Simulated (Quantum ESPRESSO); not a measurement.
# TePb2S (R-3m) in Quantum ESPRESSO: further runs

Runs on TePb2S. Level: LDA. Tasks: single point, equation of state.

Program: Quantum ESPRESSO 7.5. These are calculated values, not measurements. Logs are shortened: lines on timing, memory, paths and dates and some standing lists are left out, and cuts for length are marked.

## 1. Starting point

It takes space group R-3m (No. 166, trigonal). The conventional cell has a = 4.444 Å, b = 4.444 Å, c = 21.780 Å, α = 90.00°, β = 90.00°, γ = 120.00°. Pb (site symmetry 3m) has 3 S at 3.04 Å and 3 Te at 3.25 Å as nearest neighbours. Around Te (site symmetry -3m) lie 6 Pb at 3.25 Å. S (site symmetry -3m) is surrounded by 6 Pb at 3.04 Å.

The cell comes from a database or a generator and needn't be the stable form of this composition.

## 2. Single point, LDA, 29.18 Å³/atom

File pw.in:

```
&CONTROL
  calculation = 'scf'
  prefix = 'pwscf'
  outdir = './tmp'
  pseudo_dir = './pseudo'
  tstress = .true.
  disk_io = 'nowf'
/
&SYSTEM
  ibrav = 0
  nat = 4
  ntyp = 3
  ecutwfc = 45
  ecutrho = 360
  nbnd = 28
  occupations = 'smearing'
  smearing = 'fd'
  degauss = 0.00367493
/
&ELECTRONS
  conv_thr = 8d-10
  electron_maxstep = 120
  mixing_beta = 0.5
/
ATOMIC_SPECIES
Pb   207.2000 pb_lda_v1.uspp.F.UPF
Te   127.6000 te_lda_v1.uspp.F.UPF
S     32.0600 s_lda_v1.4.uspp.F.UPF
CELL_PARAMETERS angstrom
   2.1766168958    1.2566703507    7.1116889683
  -2.1766168958    1.2566703507    7.1116889683
   0.0000000000   -2.5133407014    7.1116889683
ATOMIC_POSITIONS crystal
Pb     0.2582880000    0.2582880000    0.2582880000
Pb     0.7417120000    0.7417120000    0.7417120000
Te     0.5000000000    0.5000000000    0.5000000000
S      0.0000000000    0.0000000000    0.0000000000
K_POINTS automatic
7 7 7 0 0 0
```

Potentials or basis: GBRV 1.5 LDA.

The run is started by

```console
$ OMP_NUM_THREADS=1 mpirun -n 2 pw.x -nk 2 -in pw.in > pw.out
```

pw.out:

```text
This program is part of the open-source Quantum ESPRESSO suite
     for quantum simulation of materials; please cite
[... 13 lines left out ...]
     --------------------
     sticks:   dense  smooth     PW     G-vecs:    dense   smooth      PW
     Sum        3219    1611    489                90729    32193    5521

     Using Slab Decomposition

     bravais-lattice index     =            0
     lattice parameter (alat)  =      14.2537  a.u.
     unit-cell volume          =     787.6331 (a.u.)^3
     number of atoms/cell      =            4
     number of atomic types    =            3
     number of electrons       =        40.00
     number of Kohn-Sham states=           28
     kinetic-energy cutoff     =      45.0000  Ry
     charge density cutoff     =     360.0000  Ry
     scf convergence threshold =      8.0E-10
     mixing beta               =       0.5000
     number of iterations used =            8  plain     mixing
     Exchange-correlation=  SLA  PZ   NOGX NOGC
                           (   1   1   0   0   0   0   0)

     celldm(1)=  14.253722  celldm(2)=   0.000000  celldm(3)=   0.000000
     celldm(4)=   0.000000  celldm(5)=   0.000000  celldm(6)=   0.000000

     crystal axes: (cart. coord. in units of alat)
               a(1) = (   0.288571   0.166607   0.942852 )
               a(2) = (  -0.288571   0.166607   0.942852 )
               a(3) = (   0.000000  -0.333213   0.942852 )

     reciprocal axes: (cart. coord. in units 2 pi/alat)
               b(1) = (  1.732676  1.000361  0.353537 )
               b(2) = ( -1.732676  1.000361  0.353537 )
               b(3) = (  0.000000 -2.000722  0.353537 )

     PseudoPot. # 1 for Pb read from file:
     pb_lda_v1.uspp.F.UPF
     Pseudo is Ultrasoft + core correction, Zval = 14.0
     Generated by new atomic code, or converted to UPF format
     Using radial grid of  899 points,  6 beta functions with:
                l(1) =   0
                l(2) =   0
                l(3) =   1
                l(4) =   1
                l(5) =   2
                l(6) =   2
     Q(r) pseudized with  6 coefficients,  rinner =    1.000   1.000   1.000
                                                       1.000   1.000

     PseudoPot. # 2 for Te read from file:
     te_lda_v1.uspp.F.UPF
     Pseudo is Ultrasoft + core correction, Zval =  6.0
     Generated by new atomic code, or converted to UPF format
     Using radial grid of  891 points,  5 beta functions with:
                l(1) =   0
                l(2) =   0
                l(3) =   1
                l(4) =   1
                l(5) =   2
     Q(r) pseudized with  6 coefficients,  rinner =    1.800   1.800   1.800
                                                       1.800   1.800

     PseudoPot. # 3 for S  read from file:
     s_lda_v1.4.uspp.F.UPF
     Pseudo is Ultrasoft + core correction, Zval =  6.0
     Generated by new atomic code, or converted to UPF format
     Using radial grid of  907 points,  6 beta functions with:
                l(1) =   0
                l(2) =   0
                l(3) =   1
                l(4) =   1
                l(5) =   2
                l(6) =   2
     Q(r) pseudized with  8 coefficients,  rinner =    1.300   1.300   1.300
                                                       1.300   1.300

     atomic species   valence    mass     pseudopotential
     Pb               14.00   207.20000     Pb( 1.00)
     Te                6.00   127.60000     Te( 1.00)
     S                 6.00    32.06000     S ( 1.00)

     12 Sym. Ops., with inversion, found

   Cartesian axes

     site n.     atom                  positions (alat units)
         1        Pb     tau(   1) = (   0.0000000  -0.0000000   0.7305817  )
         2        Pb     tau(   2) = (   0.0000000  -0.0000000   2.0979730  )
         3        Te     tau(   3) = (   0.0000000   0.0000000   1.4142774  )
         4        S      tau(   4) = (   0.0000000   0.0000000   0.0000000  )

     number of k points=    44  Fermi-Dirac smearing, width (Ry)=  0.0037
                       cart. coord. in units 2pi/alat
        k(    1) = (   0.0000000   0.0000000   0.0000000), wk =   0.0058309
        k(    2) = (   0.0000000  -0.2858175   0.0505053), wk =   0.0349854
        k(    3) = (   0.0000000  -0.5716349   0.1010107), wk =   0.0349854
        k(    4) = (   0.0000000  -0.8574524   0.1515160), wk =   0.0349854
        k(    5) = (  -0.2475252  -0.1429087   0.1010107), wk =   0.0349854
        k(    6) = (  -0.2475252  -0.4287262   0.1515160), wk =   0.0699708
[... 36 lines left out ...]
        k(   43) = (   0.0000000   0.0000000   0.4545481), wk =   0.0116618
        k(   44) = (   0.0000000   1.7149048   0.1515160), wk =   0.0349854

     Dense  grid:    90729 G-vectors     FFT dimensions: (  90,  90,  90)

     Smooth grid:    32193 G-vectors     FFT dimensions: (  64,  64,  64)

     Check: negative core charge=   -0.000001

[... 107 lines left out ...]

          k = 0.0000-0.5716 0.2525 (  4014 PWs)   bands (ev):

    -8.7719  -8.7429  -8.7281  -8.7204  -8.7065  -8.6967  -8.6916  -8.6876
    -8.6813  -8.6730  -4.5353  -3.1362  -0.4199   0.7719   4.1232   5.2271
     5.4977   6.4144   6.4732   6.7702   9.6282  10.3218  10.4479  12.0314
    12.4786  12.7324  13.0084  15.3782

          k =-0.0000 1.1433-0.0505 (  4023 PWs)   bands (ev):

    -8.7986  -8.7522  -8.7298  -8.7236  -8.7007  -8.7002  -8.6849  -8.6774
    -8.6735  -8.6663  -4.1191  -2.8003  -0.6215   0.2270   4.3522   4.6665
     4.9701   5.3742   6.1842   6.4139  10.1418  10.6338  11.4052  11.6489
    12.4346  12.6311  13.2440  14.9790

          k =-0.0000 0.8575 0.0000 (  4017 PWs)   bands (ev):

    -8.8066  -8.7433  -8.7305  -8.7222  -8.7037  -8.7012  -8.6850  -8.6776
    -8.6720  -8.6644  -4.1548  -2.7566  -0.3439  -0.0304   3.4018   4.9666
     5.4328   5.7684   6.1841   6.6337   9.7801  10.7749  10.7775  11.5864
    12.1730  13.1959  13.4867  14.3460
[... 59 lines left out ...]
    -8.7989  -8.7642  -8.7213  -8.7095  -8.7085  -8.7059  -8.6876  -8.6759
    -8.6695  -8.6688  -3.9639  -2.5614  -0.4568  -0.3202   3.8813   4.3005
     5.0262   5.5861   5.9274   6.5155  10.2420  10.6869  11.1662  11.8411
    12.5169  13.0745  13.9119  14.3787

          k =-0.4951 0.8575 0.1515 (  4011 PWs)   bands (ev):

    -8.7999  -8.7548  -8.7271  -8.7083  -8.7046  -8.7020  -8.6922  -8.6829
    -8.6738  -8.6643  -3.9775  -2.5649  -0.4178  -0.2382   3.6317   4.1980
     4.3599   5.6670   7.0041   7.1330   9.3632  10.0919  10.7032  12.4935
    12.6942  13.1691  14.5512  15.2928

          k = 0.9901 0.5716-0.2525 (  4015 PWs)   bands (ev):

    -8.8199  -8.7391  -8.7352  -8.7288  -8.7059  -8.6931  -8.6786  -8.6770
    -8.6656  -8.6626  -4.1195  -2.7776  -0.8258   0.5398   3.3994   4.7384
     4.8702   6.1188   6.7786   7.6391   8.6239   9.5749  10.1821  11.4610
    13.1464  13.3456  13.5553  15.3865

          k = 0.9901 0.2858-0.2020 (  4014 PWs)   bands (ev):

    -8.8150  -8.7484  -8.7292  -8.7235  -8.7037  -8.6975  -8.6833  -8.6766
    -8.6678  -8.6633  -4.0170  -2.6175  -0.7742   0.1979   3.2720   4.5860
     5.2153   5.6980   6.3641   7.0499   9.2853   9.9322  11.0506  11.8643
    12.2435  13.3336  13.7203  15.3858

          k = 0.7426 0.4287-0.1515 (  4018 PWs)   bands (ev):

    -8.8174  -8.7361  -8.7346  -8.7262  -8.7056  -8.6968  -8.6808  -8.6782
    -8.6676  -8.6624  -4.1549  -2.7439  -0.5809   0.2681   3.1417   4.8242
     5.1034   6.3522   6.5074   7.3771   8.9657  10.0102  10.0731  11.6337
    12.7997  13.1070  13.6525  15.3754

          k =-0.0000 0.0000 0.3030 (  4019 PWs)   bands (ev):

    -8.7334  -8.7334  -8.7147  -8.7147  -8.7122  -8.7092  -8.7092  -8.7051
    -8.6763  -8.6763  -5.0402  -3.7170  -0.2830   1.5188   5.8148   5.8148
     6.4917   7.0745   7.0745   7.4281   9.3006   9.8755   9.8755  11.4709
    11.7150  11.7150  13.8191  14.6070

          k =-0.0000-0.2858 0.3535 (  4003 PWs)   bands (ev):

    -8.7428  -8.7315  -8.7276  -8.7156  -8.7101  -8.7039  -8.7024  -8.6997
    -8.6782  -8.6778  -4.8682  -3.6334  -0.1299   1.1826   5.0567   5.5472
     5.9214   7.0445   7.2544   7.6298   8.8949   9.7140   9.9251  11.8955
    12.2468  12.2786  13.0138  14.7589
[... 24 lines left out ...]
    -8.7657  -8.7464  -8.7186  -8.7162  -8.7124  -8.7082  -8.6918  -8.6873
    -8.6762  -8.6743  -4.5757  -3.4230  -0.0133   0.6187   4.8007   5.1406
     5.7931   6.1008   6.5765   6.8366   9.6837  10.3437  10.9262  11.2754
    12.2447  12.4284  13.3756  13.8239

          k =-0.2475 1.2862 0.1515 (  4023 PWs)   bands (ev):

    -8.7949  -8.7555  -8.7241  -8.7200  -8.7065  -8.7032  -8.6847  -8.6771
    -8.6704  -8.6692  -4.1995  -2.9346  -0.4668   0.2562   4.4072   5.1118
     5.1949   5.2679   5.7324   6.8215   9.7532  10.9175  11.1773  11.6865
    12.4856  12.6194  13.0401  14.4209

          k = 1.2376 0.7145-0.2020 (  4015 PWs)   bands (ev):

    -8.7847  -8.7338  -8.7335  -8.7222  -8.7040  -8.7018  -8.6891  -8.6855
    -8.6744  -8.6707  -4.4623  -3.2989  -0.1943   0.6078   4.8367   5.0474
     5.2893   5.3543   6.9092   7.6284   8.9138   9.7593  11.0381  11.8872
    12.3973  12.7256  12.9502  15.0117

          k = 0.0000 0.0000 0.4545 (  4018 PWs)   bands (ev):

    -8.7307  -8.7307  -8.7163  -8.7163  -8.7130  -8.7076  -8.7076  -8.7042
    -8.6790  -8.6790  -4.9623  -3.8928   0.2005   1.0744   5.8164   5.8164
     6.7576   7.0315   7.0315   7.1261   9.9257  10.3561  10.3561  10.6897
    11.0779  11.0779  13.7727  14.7764

          k = 0.0000 1.7149 0.1515 (  3997 PWs)   bands (ev):

    -8.7448  -8.7297  -8.7253  -8.7156  -8.7121  -8.7043  -8.7025  -8.6984
    -8.6793  -8.6775  -4.8136  -3.7503   0.2001   0.8917   5.1326   5.5250
     5.9766   7.0546   7.1143   7.5111   9.1236   9.8948   9.9610  11.6908
    11.8392  12.1787  13.2053  14.5324

     the Fermi energy is     8.2160 ev

!    total energy              =    -378.81642585 Ry
     estimated scf accuracy    <          2.9E-10 Ry
     smearing contrib. (-TS)   =      -0.00000271 Ry
     internal energy E=F+TS    =    -378.81642314 Ry

     The total energy is F=E-TS. E is the sum of the following terms:
     one-electron contribution =     -84.64313854 Ry
     hartree contribution      =      67.71159648 Ry
     xc contribution           =    -149.04564765 Ry
     ewald contribution        =    -212.83923343 Ry

     convergence has been achieved in  15 iterations

     Computing stress (Cartesian axis) and pressure

     negative rho (up, down):  3.098E-02 0.000E+00
          total   stress  (Ry/bohr**3)                   (kbar)     P=      -14.86
  -0.00009999   0.00000000   0.00000000          -14.71        0.00        0.00
   0.00000000  -0.00009999  -0.00000000            0.00      -14.71       -0.00
   0.00000000   0.00000000  -0.00010313            0.00        0.00      -15.17

=------------------------------------------------------------------------------=
   JOB DONE.
=------------------------------------------------------------------------------=
```

It took 81 s on 2 MPI ranks of AMD EPYC 9R45 (Zen 5), shared host; peak memory 0.6 GiB.

What came out:

| Quantity | Value |
| --- | --- |
| Free energy | -5154.0600 eV |
| Pressure | -1.5 GPa |
| Band gap on the k mesh | 0.49 eV, direct |

Caveat: spin-orbit coupling is left out, which as a rule narrows the gap of such compounds by several tenths of an eV; an odd mesh through Γ misses points on the zone boundary, where band edges often lie.

## 3. Single point, LDA, 29.80 Å³/atom

Changes to pw.in since step 2:

```diff
@@ -29,5 +29,5 @@
 CELL_PARAMETERS angstrom
-   2.1766168958    1.2566703507    7.1116889683
-  -2.1766168958    1.2566703507    7.1116889683
-   0.0000000000   -2.5133407014    7.1116889683
+   2.1919456888    1.2655204335    7.1617729351
+  -2.1919456888    1.2655204335    7.1617729351
+   0.0000000000   -2.5310408670    7.1617729351
 ATOMIC_POSITIONS crystal
```

Potentials or basis: GBRV 1.5 LDA.

The run is started by

```console
$ OMP_NUM_THREADS=1 mpirun -n 2 pw.x -nk 2 -in pw.in > pw.out
```

It took 85 s on 2 MPI ranks of AMD EPYC 9R45 (Zen 5), shared host; peak memory 0.62 GiB.

The run converged. Its results:

```yaml
Free_energy: -5154.0302 eV
Pressure: -2.5 GPa
Band_gap_on_the_k_mesh: 0.54 eV, direct
```

Caveat: spin-orbit coupling is left out, which as a rule narrows the gap of such compounds by several tenths of an eV; an odd mesh through Γ misses points on the zone boundary, where band edges often lie.

## 4. Single point, LDA, 30.42 Å³/atom

Changes to pw.in since step 3:

```diff
@@ -29,5 +29,5 @@
 CELL_PARAMETERS angstrom
-   2.1919456888    1.2655204335    7.1617729351
-  -2.1919456888    1.2655204335    7.1617729351
-   0.0000000000   -2.5310408670    7.1617729351
+   2.2070630334    1.2742484364    7.2111660334
+  -2.2070630334    1.2742484364    7.2111660334
+   0.0000000000   -2.5484968729    7.2111660334
 ATOMIC_POSITIONS crystal
```

The run is started by

```console
$ OMP_NUM_THREADS=1 mpirun -n 2 pw.x -nk 2 -in pw.in > pw.out
```

It took 88 s on 2 MPI ranks of AMD EPYC 9R45 (Zen 5), shared host; peak memory 0.62 GiB.

It converged, with:

| Property | Result |
| --- | --- |
| Free energy | -5153.9855 eV |
| Pressure | -3.4 GPa |
| Band gap on the k mesh | 0.59 eV, direct |

Caveat: spin-orbit coupling is left out, which as a rule narrows the gap of such compounds by several tenths of an eV; an odd mesh through Γ misses points on the zone boundary, where band edges often lie.

## 5. Single point, LDA, 31.04 Å³/atom

Changes to pw.in since step 4:

```diff
@@ -29,5 +29,5 @@
 CELL_PARAMETERS angstrom
-   2.2070630334    1.2742484364    7.2111660334
-  -2.2070630334    1.2742484364    7.2111660334
-   0.0000000000   -2.5484968729    7.2111660334
+   2.2219760738    1.2828584843    7.2598916063
+  -2.2219760738    1.2828584843    7.2598916063
+   0.0000000000   -2.5657169687    7.2598916063
 ATOMIC_POSITIONS crystal
```

The run is started by

```console
$ OMP_NUM_THREADS=1 mpirun -n 2 pw.x -nk 2 -in pw.in > pw.out
```

It took 87 s on 2 MPI ranks of AMD EPYC 9R45 (Zen 5), shared host; peak memory 0.62 GiB.

Results (log left out):

```yaml
Free_energy: -5153.9280 eV
Pressure: -4.2 GPa
Band_gap_on_the_k_mesh: 0.64 eV, direct
```

Caveat: spin-orbit coupling is left out, which as a rule narrows the gap of such compounds by several tenths of an eV; an odd mesh through Γ misses points on the zone boundary, where band edges often lie.

## 6. Single point, LDA, 31.66 Å³/atom

Changes to pw.in since step 5:

```diff
@@ -29,5 +29,5 @@
 CELL_PARAMETERS angstrom
-   2.2219760738    1.2828584843    7.2598916063
-  -2.2219760738    1.2828584843    7.2598916063
-   0.0000000000   -2.5657169687    7.2598916063
+   2.2366915760    1.2913544834    7.3079717598
+  -2.2366915760    1.2913544834    7.3079717598
+   0.0000000000   -2.5827089670    7.3079717598
 ATOMIC_POSITIONS crystal
```

Potentials or basis: GBRV 1.5 LDA.

The run is started by

```console
$ OMP_NUM_THREADS=1 mpirun -n 2 pw.x -nk 2 -in pw.in > pw.out
```

Run time: 66 s. Hardware: 2 MPI ranks of AMD EPYC 9R45 (Zen 5), shared host; peak memory 0.64 GiB.

Results (log left out):

```yaml
Free_energy: -5153.8589 eV
Pressure: -4.9 GPa
Band_gap_on_the_k_mesh: 0.68 eV, direct
```

Caveat: spin-orbit coupling is left out, which as a rule narrows the gap of such compounds by several tenths of an eV; an odd mesh through Γ misses points on the zone boundary, where band edges often lie.

## 7. Single point, LDA, 32.28 Å³/atom

Changes to pw.in since step 6:

```diff
@@ -29,5 +29,5 @@
 CELL_PARAMETERS angstrom
-   2.2366915760    1.2913544834    7.3079717598
-  -2.2366915760    1.2913544834    7.3079717598
-   0.0000000000   -2.5827089670    7.3079717598
+   2.2512159542    1.2997401371    7.3554274516
+  -2.2512159542    1.2997401371    7.3554274516
+   0.0000000000   -2.5994802744    7.3554274516
 ATOMIC_POSITIONS crystal
```

The run is started by

```console
$ OMP_NUM_THREADS=1 mpirun -n 2 pw.x -nk 2 -in pw.in > pw.out
```

Run time: 65 s. Hardware: 2 MPI ranks of AMD EPYC 9R45 (Zen 5), shared host; peak memory 0.66 GiB.

Results (log left out):

```
Free energy            : -5153.7796 eV
Pressure               : -5.5 GPa
Band gap on the k mesh : 0.72 eV, direct
```

Caveat: spin-orbit coupling is left out, which as a rule narrows the gap of such compounds by several tenths of an eV; an odd mesh through Γ misses points on the zone boundary, where band edges often lie.

## 8. Single point, LDA, 32.90 Å³/atom

Changes to pw.in since step 7:

```diff
@@ -29,5 +29,5 @@
 CELL_PARAMETERS angstrom
-   2.2512159542    1.2997401371    7.3554274516
-  -2.2512159542    1.2997401371    7.3554274516
-   0.0000000000   -2.5994802744    7.3554274516
+   2.2655552960    1.3080189599    7.4022785712
+  -2.2655552960    1.3080189599    7.4022785712
+   0.0000000000   -2.6160379200    7.4022785712
 ATOMIC_POSITIONS crystal
```

The run is started by

```console
$ OMP_NUM_THREADS=1 mpirun -n 2 pw.x -nk 2 -in pw.in > pw.out
```

Wall time 66 s (2 MPI ranks of AMD EPYC 9R45 (Zen 5), shared host); peak memory 0.66 GiB.

The run converged. Its results:

| Property | Result |
| --- | --- |
| Free energy | -5153.6912 eV |
| Pressure | -6.0 GPa |
| Band gap on the k mesh | 0.75 eV, direct |

Caveat: spin-orbit coupling is left out, which as a rule narrows the gap of such compounds by several tenths of an eV; an odd mesh through Γ misses points on the zone boundary, where band edges often lie.

## 9. Equation of state, LDA

Potentials or basis: GBRV 1.5 LDA.

This step only gathers the single runs of the series.

Results:

| Item | Value |
| --- | --- |
| Equilibrium volume | 28.41 Å³/atom (rough: see the caveat) |
| Bulk modulus at fixed shape and positions | 56 GPa (rough) |

Energy against volume, from the lowest point:
| volume (Å³/atom) | energy (meV/atom) |
| --- | --- |
| 29.179 | 0.00 |
| 29.800 | 7.47 |
| 30.420 | 18.63 |
| 31.041 | 33.01 |
| 31.662 | 50.27 |
| 32.283 | 70.12 |
| 32.904 | 92.21 |

Caveat: the minimum lies near or beyond the end of the volumes run; the cell was scaled at fixed shape and fractional positions, which overstates the stiffness of a crystal with free parameters, most of all of layers and chains. The run has no spin-orbit coupling, so splittings on Pb, Te are missing.

## 10. The reference run

An earlier run on the cell as given: functional PBE; potentials or basis SSSP 1.3 efficiency PBE; cutoff 748 eV; density cutoff 5987 eV; k mesh 7 × 7 × 7; occupations fermi-dirac, width 0.05 eV; no spin polarisation.

- Pressure: -0.1 GPa
- Largest force: 0.021 eV/Å
- Band gap on the k mesh: 0.75 eV, direct
